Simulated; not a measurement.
**Diffusion barrier of Li in Bi2Se3**

Aim: the barrier when interstitial Li hops to an equivalent place in Bi2Se3, in a supercell of 35 host sites. The ends are relaxed and joined by a climbing-image nudged elastic band.

Method: DFT LDA, scalar-relativistic, plane waves, PAW.

**What was measured.**

“Evidence for a direct band gap in the topological insulator Bi2Se3 from theory and experiment”, 2012, arxiv:1210.4477 quotes, for a bulk crystal of Bi2Se3: lattice constant a 4.1355 ± 0.0005 Å.

“Crystal Growth and Magneto-transport of Bi2Se3 Single crystals”, 2017, arxiv:1701.06280 reports, for a powder of Bi2Se3 at 300 K: lattice constant c 28.701 ± 0.0007 Å.

The results are compared with them further down.

### 1 The system as given

Symmetry: R-3m, No. 166, trigonal system. Conventional cell: a = 4.191 Å, b = 4.191 Å, c = 29.929 Å, α = 90.00°, β = 90.00°, γ = 120.00°. Bi (site symmetry 3m) has 6 Se at 2.89 to 3.11 Å as nearest neighbours. Se (site symmetry -3m) is surrounded by 6 Bi at 3.11 Å. Se (site symmetry 3m) has 3 Bi at 2.89 Å as nearest neighbours.

Structure file:

```xyz
5
Lattice="2.0957 1.2099 9.9762 -2.0957 1.2099 9.9762 0.0000 -2.4199 9.9762" Properties=species:S:1:pos:R:3 pbc="T T T"
Bi    0.0000    0.0000   11.9246
Bi    0.0000    0.0000   18.0041
Se    2.0957    1.2099    9.9762
Se    0.0000    0.0000    6.4561
Se    0.0000    0.0000   23.4726
```

The structure comes from the Materials Project (structure only).

### 2 Probe: one point at the start

The input, input.yaml:

```yaml
crystal:
  lattice:
    - [2.09568326, 1.2099433, 9.97622907]
    - [-2.09568326, 1.2099433, 9.97622907]
    - [0.0, -2.41988659, 9.97622907]
  atoms:
    - { symbol: Bi, position: [0.398435, 0.398435, 0.398435] }
    - { symbol: Bi, position: [0.601565, 0.601565, 0.601565] }
    - { symbol: Se, position: [1.0, 0.0, 0.0] }
    - { symbol: Se, position: [0.215715, 0.215715, 0.215715] }
    - { symbol: Se, position: [0.784285, 0.784285, 0.784285] }
basis:
  ecutwfc: 420
kpoints:
  mp_grid: { grid: [6, 6, 6] }
hamiltonian:
  xc: lda
scf:
  occupations: { method: gaussian, width: 0.1 }
output:
  forces: true
  stress: true
  eigenvalues: true
```

On the command line:

```
> dft run input.yaml --threads 8 --pin off --max-ram 20480MiB --backend cpu --events-out ev --progress --plain --runs-dir out
```

The program printed, shortened:

```text
Warning: RAYON_NUM_THREADS=8 ignored (pool sized by the plan → 8); use --threads N
[...]
Pseudopotentials: kind: paw
Pseudopotential: Bi, paw, valence charge 15, recommended cutoff 420 eV (normal), Bi.paw
Pseudopotential: Se, paw, valence charge 16, recommended cutoff 420 eV (normal), Se.paw
Functional definition: SPW92
[...]
Crystal: 5 atoms, lattice volume = 151.778 Å³
Basis set: ecut = 420 eV, 2901 PW (Γ), FFT grids on a1−a3, a2−a3, a3
Bands: 47, of which v1, the nominal top of the filled ones, is band 39 counted from 1 (38 counted from 0)
Symmetry: 12 space group operations
Space group: R-3m (ITA 166), of the structure as read, at distance tolerance 5.3e-5 Å
k-points: 32 of 216
[...]
SCF converged after 8 iterations
Free energy (F): -40323.149464 eV
[...]
E sigma→0 (E₀):  -40323.149441 eV
Entropy (-TS):   -0.000047 eV (-0.009 meV/atom)
Fermi energy:    7.704970 eV
[...]
--- Forces (eV/Å), atoms counted from 1 ---
  atom   1  Bi     0.00000000     0.00000000     0.03172468
  atom   2  Bi     0.00000000    -0.00000000    -0.03172468
  atom   3  Se     0.00000000     0.00000000     0.00000000
  atom   4  Se     0.00000000     0.00000000     0.27631609
  atom   5  Se     0.00000000    -0.00000000    -0.27631609
[...]
--- Stress (GPa, compression-positive) ---
       -3.871290       0.000000       0.000000
        0.000000      -3.871290      -0.000000
        0.000000      -0.000000      -3.889228
  P = ⅓ Tr σ = -3.8773 GPa (-38.773 kbar)
--- Band table (eV; the first three rows and the last of 32) ---
[...]
```

Wall time 2.5 s (8 threads of Intel Xeon at 2.70GHz, shared host); peak memory 0.72 GiB.

The probe gives pressure -3.9 GPa, largest force 0.28 eV/Å, gap on this mesh 0.31 eV. By this gap the next run takes a mesh of 12×12×12 and a smearing of 0.02 eV.

### 3 Full relaxation

input.yaml, as its differences from that of step 2:

```diff
@@ -14,3 +14,3 @@
 kpoints:
-  mp_grid: { grid: [6, 6, 6] }
+  mp_grid: { grid: [12, 12, 12] }
 hamiltonian:
@@ -18,3 +18,3 @@
 scf:
-  occupations: { method: gaussian, width: 0.1 }
+  occupations: { method: gaussian, width: 0.02 }
 output:
@@ -23 +23,10 @@
   eigenvalues: true
+  write_density: true
+  write_potential: true
+  elf: true
+  volumetric_format: npy
+relax:
+  adjacent_minimum: "off"
+  f_tol: 0.005
+  max_steps: 80
+  cell: { stress_tol: 0.05 }
```

On the command line:

```
> dft run input.yaml --threads 8 --pin off --max-ram 20480MiB --backend cpu --events-out ev --progress --plain --runs-dir out
```

The program printed:

```text
Warning: RAYON_NUM_THREADS=8 ignored (pool sized by the plan → 8); use --threads N
basis.fft_grid_basis auto: the FFT boxes are laid along the combinations [[1, -1, 0], [0, 1, 0], [0, -1, 1]] of the cell's own vectors, 4.191, 10.266 and 4.191 Å long. The dense box has 30×72×30 points. Along the cell's own vectors, as sized, it would have 72×72×72, 5.76 times as many. Of the 12 symmetry operations that the crystal satisfies within crystal.symmetry.tolerance (time reversal apart; of a slab, those that keep its plane) the dense box along the cell's own vectors carries 12, and the one as laid loses 8 of those. basis.fft_grid_basis: typed keeps the cell's own vectors: state it where this run's energies or levels are differenced outside the engine with another run's, or held beside a run that keeps those vectors. Those combinations have planes normal to reciprocal vector 3, as the cell's own vectors have. Each planar average written beside output.write_density, output.write_potential has a row for each plane of the box: 30. The volumetric files lie along those combinations, not along the cell's own vectors: a cube or XSF file states them, and fields.json those of NumPy files.
Engine: dft, x86_64-unknown-linux-gnu
Pseudopotentials: kind: paw
Pseudopotential: Bi, paw, valence charge 15, recommended cutoff 420 eV (normal), Bi.paw
Pseudopotential: Se, paw, valence charge 16, recommended cutoff 420 eV (normal), Se.paw
Functional definition: SPW92
  exchange = slater_x
  correlation = pw_c
Crystal: 5 atoms, lattice volume = 151.778 Å³
Basis set: ecut = 420 eV, 2901 PW (Γ), FFT grids on a1−a2, a2, −a2+a3
Bands: 47, of which v1, the nominal top of the filled ones, is band 39 counted from 1 (38 counted from 0)
Symmetry: 12 space group operations
Space group: R-3m (ITA 166), of the structure as read, at distance tolerance 5.3e-5 Å
k-points: 189 of 1728
Non-local potential: Bi, projectors of the file, l = 0: 2, l = 1: 2, l = 2: 2, l = 3: 2
Non-local potential: Se, projectors of the file, l = 0: 2, l = 1: 2, l = 2: 3, l = 3: 1
PAW form: soft (Blöchl's): semilocal exchange-correlation on the pseudo side does not see the compensation charge
PAW frozen core: Bi, regenerated for the run's functional, and the local potential with it (the file was generated under x = pbe(κ = 0.804, μ = 0.2195149727645171), c = pbe(β = 0.06672455060314922))
PAW frozen core: Se, regenerated for the run's functional, and the local potential with it (the file was generated under x = pbe(κ = 0.804, μ = 0.2195149727645171), c = pbe(β = 0.06672455060314922))
PAW one-centre angular grid: Bi, 590 points (default); XC on 64 Gauss nodes
PAW one-centre angular grid: Se, 590 points (default); XC on 64 Gauss nodes
Initial density: superposition of atomic densities (neutral atoms: chi_scale 0, normalization atom), corrected by the library's trained network
Initial wavefunctions: pseudopotential atomic-orbital guess
Functional: x = slater, c = lda
SCF iter   1: F=—  HF=-40323.161522 eV  |F-HF|=—  |Δ(HF+E_count)|=         —  Δρ=4.22e-3  dr2=4.10e-2  ethr=1.77e-3  ⟨swp⟩=7.6  Hψ=36077  notcnv=0  defer=3
preconditioner: auto → Resta (q_TF=auto, 2.442 Å⁻¹)  ε∞=4.1  [insulator: Δε(μ)=0.260 eV  Ē_g=9.118 eV  σ=0.020 eV  W_gap=1.00  n_scr=42 (ndim 8)  ℏωp=15.9 eV  f_vac=0.066  D(μ)=0.00/eV (n_scr^D=0)  ε∞_Penn≈4.1]
SCF iter   2: F=—  HF=-40323.153091 eV  |F-HF|=—  |Δ(HF+E_count)|=   8.43e-3  Δρ=2.40e-3  dr2=8.14e-3  ethr=5.25e-5  ⟨swp⟩=2.5  Hψ=11899  notcnv=0  defer=273
SCF iter   3: F=—  HF=-40323.151939 eV  |F-HF|=—  |Δ(HF+E_count)|=   1.15e-3  Δρ=1.22e-3  dr2=2.62e-3  ethr=1.04e-5  ⟨swp⟩=2.0  Hψ=10342  notcnv=0  defer=273
SCF iter   4: F=—  HF=-40323.151544 eV  |F-HF|=—  |Δ(HF+E_count)|=   3.95e-4  Δρ=2.51e-4  dr2=2.08e-4  ethr=3.37e-6  ⟨swp⟩=2.4  Hψ=13833  notcnv=0  defer=273
SCF iter   5: F=—  HF=-40323.151508 eV  |F-HF|=—  |Δ(HF+E_count)|=   3.57e-5  Δρ=9.05e-5  dr2=1.48e-5  ethr=2.66e-7  ⟨swp⟩=2.0  Hψ=13143  notcnv=0  defer=273
SCF iter   6: F=—  HF=-40323.151508 eV  |F-HF|=—  |Δ(HF+E_count)|=   3.22e-7  Δρ=1.96e-5  dr2=1.07e-6  ethr=1.90e-8  ⟨swp⟩=2.5  Hψ=13905  notcnv=0  defer=273
SCF iter   7: F=—  HF=-40323.151508 eV  |F-HF|=—  |Δ(HF+E_count)|=   3.20e-7  Δρ=7.20e-6  dr2=1.45e-7  ethr=1.38e-9  ⟨swp⟩=2.0  Hψ=14311  notcnv=0  defer=273
SCF iter   8: F=-40323.151508 eV  HF=-40323.151508 eV  |F-HF|=5.12e-9  |Δ(HF+E_count)|=   3.73e-8  Δρ=2.23e-6  dr2=1.11e-8  ethr=1.28e-10  ⟨swp⟩=14.4  Hψ=71449  notcnv=0
SCF 1 converged in 8 iterations: F = -40323.151508 eV  dr2 = 1.11e-8
relax step   1: F+E_penalty+E_count = -40323.15150837 eV  Δ(F+E_penalty+E_count) = +0.000e0 eV  max|allowed force component| = 3.029e-1 eV/Å  Δτ_max = 0.0000 Å  P = -3.853 GPa  Ω = 151.778 Å³  (8 SCF iters, dr2 threshold 1.00e-7 eV, accepted)
[... 17 lines left out ...]
relax step   2: F+E_penalty+E_count = -40323.25249531 eV  Δ(F+E_penalty+E_count) = -1.010e-1 eV  max|allowed force component| = 3.824e-1 eV/Å  Δτ_max = 0.1054 Å  P = +3.289 GPa  Ω = 132.099 Å³  energy of the carried Pulay correction = +3.429e-3 eV  (8 SCF iters, dr2 threshold 5.00e-7 eV, accepted)
[... 24 lines left out ...]
relax step   4: F+E_penalty+E_count = -40323.32461907 eV  Δ(F+E_penalty+E_count) = -4.507e-3 eV  max|allowed force component| = 6.978e-2 eV/Å  Δτ_max = 0.0079 Å  P = -0.139 GPa  Ω = 137.364 Å³  energy of the carried Pulay correction = +2.465e-3 eV  (5 SCF iters, dr2 threshold 5.00e-7 eV, accepted)
[... 30 lines left out ...]
relax step   6: F+E_penalty+E_count = -40323.32828378 eV  Δ(F+E_penalty+E_count) = -3.665e-3 eV  max|allowed force component| = 6.364e-2 eV/Å  Δτ_max = 0.0430 Å  P = -0.043 GPa  Ω = 135.883 Å³  energy of the carried Pulay correction = +2.733e-3 eV  (11 SCF iters, accepted)
[... 22 lines left out ...]
relax step   8: F+E_penalty+E_count = -40323.32612367 eV  Δ(F+E_penalty+E_count) = +2.569e-3 eV  max|allowed force component| = 1.930e-3 eV/Å  Δτ_max = 0.0000 Å  P = -0.005 GPa  Ω = 135.812 Å³  stress off target by 1.09e-2 GPa  SCF on the basis re-selected at this cell (its energy is not comparable with the rows above)  (7 SCF iters)
[... 1 line left out ...]
SCF converged after 7 iterations
Free energy (F): -40323.326124 eV
Harris-Foulkes:  -40323.326124 eV  (|F-HF|=2.91e-11)
Internal energy: -40323.326116 eV  (E = F + TS)
E sigma→0 (E₀):  -40323.326120 eV
Entropy (-TS):   -0.000008 eV (-0.002 meV/atom)
Fermi energy:    9.535675 eV
--- Per-component energies (eV) ---
  E_band       = -1320.238168
  E_kinetic    = 963.002655
  E_local      = -10133.113349  (includes V_loc(G=0)·N_el)
  E_nonlocal   = -636.087383
  E_hartree    = 4505.438745
  E_xc         = -614.419237
  E_vxc        = -587.823800  (∫ρ·V_xc dr)
  E_paw        = -26185.503238  (= ΣΔE_a)
  E_vpaw       = 62.909022  (= ΣTr[D̂ρ^β])
  E_aug_tail   = -0.002847  (compensation charges beyond the density's cutoff)
  E_ewald      = -8229.283780
  E_core_change = 6.642317  (= ΣΔE_core)
  E_smearing   = -0.000008  (= −TS)
  E_closure    = -0.000000  (closes the sum)
  Σ components = -40323.326124   (vs F -40323.326124, Δ=0.00e0)
--- Forces (eV/Å), atoms counted from 1 ---
  atom   1  Bi     0.00000000     0.00000000     0.00129175
  atom   2  Bi    -0.00000000    -0.00000000    -0.00129175
  atom   3  Se     0.00000000    -0.00000000     0.00000000
  atom   4  Se     0.00000000     0.00000000     0.00193005
  atom   5  Se    -0.00000000    -0.00000000    -0.00193005
  max |Σ_I F_I| component: 4.63e-18 eV/Å
--- Stress (GPa, compression-positive) ---
       -0.002317       0.000000       0.000000
        0.000000      -0.002317      -0.000000
        0.000000      -0.000000      -0.010859
  P = ⅓ Tr σ = -0.0052 GPa (-0.052 kbar)
--- Band table (eV; the first three rows and the last of 189) ---
[... 4 lines left out ...]
--- Relaxed structure (7 steps of the walk, 6 accepted, 1 SCFs on fresh bases) ---
  F+E_penalty+E_count = -40323.32612367 eV   max|allowed force component| = 1.930e-3 eV/Å   (the final SCF, on the basis selected at the relaxed cell)
  cell:  # Å, volume = 135.8121 Å³
    - [2.0517686954587253, 1.1845892101938127, 9.31302873576814]
    - [-2.0517686954587253, 1.1845892101938127, 9.31302873576814]
    - [-8.459886071252542e-33, -2.3691784157200146, 9.313028736361847]
  atoms:
    - { symbol: Bi, position: [0.40126010668980694, 0.40126010668980694, 0.401260106689807] }
    - { symbol: Bi, position: [0.598739893310193, 0.598739893310193, 0.598739893310193] }
    - { symbol: Se, position: [1.0, 0.0, 0.0] }
    - { symbol: Se, position: [0.20942497032291657, 0.20942497032291657, 0.20942497032291654] }
    - { symbol: Se, position: [0.7905750296770833, 0.7905750296770833, 0.7905750296770833] }
```

Run time: 2.1 min. Hardware: 8 threads of Intel Xeon at 2.70GHz, shared host; peak memory 1.3 GiB.

The steps of the relaxation:

| step | energy from step 1 (eV/cell) | largest force component (eV/Å) | pressure (GPa) | volume (Å³) |
| --- | --- | --- | --- | --- |
| 1 | 0.0000 | 0.3029 | -3.85 | 151.78 |
| 2 | -0.1010 | 0.3824 | 3.29 | 132.10 |
| 3 | -0.1686 | 0.0302 | -0.26 | 137.81 |
| 4 | -0.1731 | 0.0698 | -0.14 | 137.36 |
| 5 | -0.1723 | 0.0613 | 0.29 | 134.13 |
| 6 | -0.1768 | 0.0636 | -0.04 | 135.88 |
| 7 | -0.1772 | 0.0020 | 0.00 | 135.81 |
| 8 | -0.1746 | 0.0019 | -0.01 | 135.81 |

Step 1 is the start. Step 8 repeats the geometry before it on a plane-wave basis chosen anew for that cell, so its energy need not be comparable with the rows above. Step 5 was tried and not accepted.

Lengths and angles in the start's conventional setting:

|  | before | after | change |
| --- | --- | --- | --- |
| a (Å) | 4.191 | 4.104 | -2.1 % |
| b (Å) | 4.191 | 4.104 | -2.1 % |
| c (Å) | 29.929 | 27.939 | -6.6 % |
| volume (Å³/atom) | 30.36 | 27.16 | -10.5 % |
| shortest distance (Å) | 2.886 | 2.839 | -1.6 % |
| space group (0.01 Å) | R-3m | R-3m | same |

The run keeps the 12 symmetry operations of the start, so it could not have lowered the symmetry.

The maps below are laid out on this run's own conventional cell (a, b, c = 4.104, 4.104, 27.939 Å).

Density in a lattice plane of the grid's cell (edges 4.10 and 27.94 Å, at 0.000 of the third edge), which holds Bi and Se.

Ten even steps from ' ' (0.01 e/Å³) to '@' (45.28 e/Å³):
```
            
            
            
++          
            
            
            
..          
            
            
            
..          
            
            
            
++          
            
            
            
@@          
```
Columns run along the first of these edges and rows up along the second, over one cell in 6 and 20 even steps from the bottom left corner. Atoms in the plane (fractional): Bi at (1.00, 0.40), Bi at (1.00, 0.60), Se at (0.00, 0.00), Se at (1.00, 0.21), Se at (0.00, 0.79).

ELF in the same plane.

Ten even steps from '0' (0.01) to '9' (0.78):
```
632423
014641
203730
396069
863336
002420
325852
543134
326862
000100
326862
543134
325852
002420
863336
396069
203730
014641
632423
197079
```
Columns run along the first of these edges and rows up along the second, over one cell in 6 and 20 even steps from the bottom left corner. Atoms in the plane (fractional): Bi at (1.00, 0.40), Bi at (1.00, 0.60), Se at (0.00, 0.00), Se at (1.00, 0.21), Se at (0.00, 0.79).

Both are smooth fields of the valence electrons: close to the nuclei they are not physical.

Outside the cores ELF peaks at 0.85 beside Se, off the lines to its neighbours, 0.8 Å from Se; 0.80 in the shell around Se, 0.8 Å from Se.

### 4 A run with other settings

The input, input.yaml:

```yaml
crystal:
  lattice:
    - [2.0517686955, 1.1845892102, 9.3130287358]
    - [-2.0517686955, 1.1845892102, 9.3130287358]
    - [0.0, -2.3691784157, 9.3130287364]
  atoms:
    - { symbol: Bi, position: [0.4012601067, 0.4012601067, 0.4012601067] }
    - { symbol: Bi, position: [0.5987398933, 0.5987398933, 0.5987398933] }
    - { symbol: Se, position: [1.0, 0.0, 0.0] }
    - { symbol: Se, position: [0.2094249703, 0.2094249703, 0.2094249703] }
    - { symbol: Se, position: [0.7905750297, 0.7905750297, 0.7905750297] }
basis:
  ecutwfc: "520 ev"
kpoints:
  mp_grid: { grid: [12, 12, 12] }
hamiltonian:
  xc: lda
scf:
  occupations: { method: gaussian, width: 0.02 }
  max_iter: 50
output:
  forces: true
  eigenvalues: true
  stress: true
```

On the command line:

```
> dft run input.yaml --threads 8 --pin off --max-ram 20480MiB --backend cpu --events-out ev --progress --plain --runs-dir out
```

The program printed:

```text
Error: YAML parse error: error: line 13 column 12: unknown unit factor `ev` — a unit is read by its exact case: `eV` is a unit here, `ev` is not
  --> <input>:13:12
   |
11 |     - { symbol: Se, position: [0.7905750297, 0.7905750297, 0.7905750297] }
12 | basis:
13 |   ecutwfc: "520 ev"
   |            ^ unknown unit factor `ev` — a unit is read by its exact case: `eV` is a unit here, `ev` is not
14 | kpoints:
15 |   mp_grid: { grid: [12, 12, 12] }
   |
```

Run time: 0.03 s. Hardware: 8 threads of Intel Xeon at 2.70GHz, shared host; peak memory 0.026 GiB.

### 5 Why it ended so

The program refused the input before any cycle. Its message: «line 13 column 12: unknown unit factor `ev` — a unit is read by its exact case: `eV` is a unit here, `ev` is not»

Look at the input: basis.ecutwfc is 520 ev. 

(Part 1 of 4 ends here.)
